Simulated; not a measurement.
**Ionising europium step by step, Eu to Eu²⁰⁺**

Aim: the successive ionisation energies of europium, each ion in the ground configuration that NIST lists, set against the tabulated values. Each value is a difference of total energies (Δ-SCF).

Method: scalar-relativistic Kohn-Sham, r2SCAN, spin-polarised, spherical densities, finite nucleus; open shells are filled with parallel spins first. Code: a radial shooting solver on a logarithmic mesh, Libxc functionals.

## (1) The atom as given

| Item | Value |
| --- | --- |
| element | europium (Z = 63) |
| charges | 0 to 20 |
| first configuration | [Xe] 4f7 6s2 |
| last configuration | [Kr] 4d7 |

Outer shells as boxes (Hund's rule):

Eu
```
[Xe] core
4f [↑ ][↑ ][↑ ][↑ ][↑ ][↑ ][↑ ]
6s [↑↓]
```

Eu²⁰⁺
```
[Kr] core
4d [↑↓][↑↓][↑ ][↑ ][↑ ]
```

## (2) Eu, [Xe] 4f7 6s2

Input:

```text
Z 63
configuration [Xe] 4f7 6s2
relativity scalar-relativistic
functional r2scan,r2scan
spin polarised
nucleus finite rms 5.1115 fm
c 137.035999084
```

## (3) Eu⁺, [Xe] 4f7 6s1

Changes since step 2:

```diff
@@ -1,3 +1,3 @@
 Z 63
-configuration [Xe] 4f7 6s2
+configuration [Xe] 4f7 6s1
 relativity scalar-relativistic
```

## (4) Eu²⁺, [Xe] 4f7

Changes since step 3:

```diff
@@ -1,3 +1,3 @@
 Z 63
-configuration [Xe] 4f7 6s1
+configuration [Xe] 4f7
 relativity scalar-relativistic
```

## (5) Eu³⁺, [Xe] 4f6

Changes since step 4:

```diff
@@ -1,3 +1,3 @@
 Z 63
-configuration [Xe] 4f7
+configuration [Xe] 4f6 6s0 5d0
 relativity scalar-relativistic
```

## (6) Eu⁴⁺, [Xe] 4f5

Changes since step 5:

```diff
@@ -1,3 +1,3 @@
 Z 63
-configuration [Xe] 4f6 6s0 5d0
+configuration [Xe] 4f5
 relativity scalar-relativistic
```

## (7) Eu⁵⁺, [Kr] 4d10 4f5 5s2 5p5

Changes since step 6:

```diff
@@ -1,3 +1,3 @@
 Z 63
-configuration [Xe] 4f5
+configuration [Kr] 4d10 4f5 5s2 5p5
 relativity scalar-relativistic
```

## (8) Eu⁶⁺, [Kr] 4d10 4f5 5s2 5p4

Input:

```text
Z 63
configuration [Kr] 4d10 4f5 5s2 5p4
relativity scalar-relativistic
functional r2scan,r2scan
spin polarised
nucleus finite rms 5.1115 fm
c 137.035999084
```

## (9) Eu⁷⁺, [Kr] 4d10 4f5 5s2 5p3

Input:

```text
Z 63
configuration [Kr] 4d10 4f5 5s2 5p3 6s0 5d0
relativity scalar-relativistic
functional r2scan,r2scan
spin polarised
nucleus finite rms 5.1115 fm
c 137.035999084
```

## (10) Eu⁸⁺, [Kr] 4d10 4f5 5s2 5p2

Input:

```text
Z 63
configuration [Kr] 4d10 4f5 5s2 5p2
relativity scalar-relativistic
functional r2scan,r2scan
spin polarised
nucleus finite rms 5.1115 fm
c 137.035999084
```

## (11) Eu⁹⁺, [Kr] 4d10 4f5 5s2 5p1

Input:

```text
Z 63
configuration [Kr] 4d10 4f5 5s2 5p1
relativity scalar-relativistic
functional r2scan,r2scan
spin polarised
nucleus finite rms 5.1115 fm
c 137.035999084
```

## (12) Eu¹⁰⁺, [Kr] 4d10 4f5 5s2

Input:

```text
Z 63
configuration [Kr] 4d10 4f5 5s2
relativity scalar-relativistic
functional r2scan,r2scan
spin polarised
nucleus finite rms 5.1115 fm
c 137.035999084
```

## (13) Eu¹¹⁺, [Kr] 4d10 4f4 5s2

Changes since step 12:

```diff
@@ -1,3 +1,3 @@
 Z 63
-configuration [Kr] 4d10 4f5 5s2
+configuration [Kr] 4d10 4f4 5s2
 relativity scalar-relativistic
```

## (14) Eu¹²⁺, [Kr] 4d10 4f3 5s2

Changes since step 13:

```diff
@@ -1,3 +1,3 @@
 Z 63
-configuration [Kr] 4d10 4f4 5s2
+configuration [Kr] 4d10 4f3 5s2 5p0 6s0
 relativity scalar-relativistic
```

## (15) Eu¹³⁺, [Kr] 4d10 4f2 5s2

Input:

```text
Z 63
configuration [Kr] 4d10 4f2 5s2 5p0 6s0
relativity scalar-relativistic
functional r2scan,r2scan
spin polarised
nucleus finite rms 5.1115 fm
c 137.035999084
```

## (16) Eu¹⁴⁺, [Kr] 4d10 4f2 5s1

Input:

```text
Z 63
configuration [Kr] 4d10 4f2 5s1
relativity scalar-relativistic
functional r2scan,r2scan
spin polarised
nucleus finite rms 5.1115 fm
c 137.035999084
```

## (17) Eu¹⁵⁺, [Kr] 4d10 4f2

Changes since step 16:

```diff
@@ -1,3 +1,3 @@
 Z 63
-configuration [Kr] 4d10 4f2 5s1
+configuration [Kr] 4d10 4f2 5s0 5p0
 relativity scalar-relativistic
```

## (18) Eu¹⁶⁺, [Kr] 4d10 4f1

Input:

```text
Z 63
configuration [Kr] 4d10 4f1
relativity scalar-relativistic
functional r2scan,r2scan
spin polarised
nucleus finite rms 5.1115 fm
c 137.035999084
```

## (19) Eu¹⁷⁺, [Kr] 4d10

Changes since step 18:

```diff
@@ -1,3 +1,3 @@
 Z 63
-configuration [Kr] 4d10 4f1
+configuration [Kr] 4d10 5s0 5p0
 relativity scalar-relativistic
```

## (20) Eu¹⁸⁺, [Kr] 4d9

Changes since step 19:

```diff
@@ -1,3 +1,3 @@
 Z 63
-configuration [Kr] 4d10 5s0 5p0
+configuration [Kr] 4d9 5s0 5p0
 relativity scalar-relativistic
```

## (21) Eu¹⁹⁺, [Kr] 4d8

Changes since step 20:

```diff
@@ -1,3 +1,3 @@
 Z 63
-configuration [Kr] 4d9 5s0 5p0
+configuration [Kr] 4d8
 relativity scalar-relativistic
```

## (22) Eu²⁰⁺, [Kr] 4d7

Changes since step 21:

```diff
@@ -1,3 +1,3 @@
 Z 63
-configuration [Kr] 4d8
+configuration [Kr] 4d7
 relativity scalar-relativistic
```

**Question.** What will these runs give? Wanted: for each run, species; configuration; Δ-SCF; −ε(HOMO); NIST; error.

The runs gave:

```csv
species,configuration,Δ-SCF (eV),−ε(HOMO) (eV),NIST (eV),error (%)
Eu,[Xe] 4f7 6s2,5.273,3.465,5.670 (exp.),-7.0
Eu⁺,[Xe] 4f7 6s1,11.283,9.035,11.24 (semi-emp.),+0.4
Eu²⁺,[Xe] 4f7,26.176,17.736,24.84 (semi-emp.),+5.4
Eu³⁺,[Xe] 4f6,44.697,34.992,42.9 (semi-emp.),+4.1
Eu⁴⁺,[Xe] 4f5,72.353,54.678,63.2 (semi-emp.),+14.5
Eu⁵⁺,[Kr] 4d10 4f5 5s2 5p5,85.875,71.052,89 (theory),-3.5
Eu⁶⁺,[Kr] 4d10 4f5 5s2 5p4,99.289,88.117,105 (theory),-5.4
Eu⁷⁺,[Kr] 4d10 4f5 5s2 5p3,121.52,105.82,120 (theory),+1.3
Eu⁸⁺,[Kr] 4d10 4f5 5s2 5p2,136.66,123.90,144 (theory),-5.1
Eu⁹⁺,[Kr] 4d10 4f5 5s2 5p1,151.78,142.52,161 (theory),-5.7
Eu¹⁰⁺,[Kr] 4d10 4f5 5s2,175.10,161.61,183 (theory),-4.3
Eu¹¹⁺,[Kr] 4d10 4f4 5s2,203.00,188.79,213 (theory),-4.7
Eu¹²⁺,[Kr] 4d10 4f3 5s2,232.28,217.40,243 (theory),-4.4
Eu¹³⁺,[Kr] 4d10 4f2 5s2,258.68,247.34,263 (theory),-1.6
Eu¹⁴⁺,[Kr] 4d10 4f2 5s1,281.25,270.98,281 (theory),+0.1
Eu¹⁵⁺,[Kr] 4d10 4f2,310.41,294.23,311 (theory),-0.2
Eu¹⁶⁺,[Kr] 4d10 4f1,343.49,326.76,344.4 (semi-emp.),-0.3
Eu¹⁷⁺,[Kr] 4d10,522.79,505.45,518 (theory),+0.9
Eu¹⁸⁺,[Kr] 4d9,558.21,540.65,553 (theory),+0.9
Eu¹⁹⁺,[Kr] 4d8,594.07,576.31,590 (theory),+0.7
```

In words: Reference values: NIST Atomic Spectra Database (exp. measured, semi-emp. semi-empirical, theory a theoretical value adopted there). Per unit of the charge left behind, the cost jumps most at Eu²⁺ ([Xe] 4f7): from 11.283 to 26.176 eV. There the highest level belongs to another shell. Against the measured or semi-empirical entries the Δ-SCF values err by +2.8 % on average (signed), at worst +14.5 % (Eu⁴⁺). Minus the highest eigenvalue gives 66 to 97 % of the Δ-SCF value along the ladder. Open shells are spherical and high-spin; term and fine-structure splittings are not resolved. Spin-orbit splitting is averaged out at the scalar-relativistic level.

**Sources of the measured values.**

From NIST Atomic Spectra Database: ionisation energy of Eu 5.67038 eV.

Run times: 21 timed runs behind this took 0.16 to 0.7 s of wall time each (median 0.2 s), on one thread (processor not recorded).
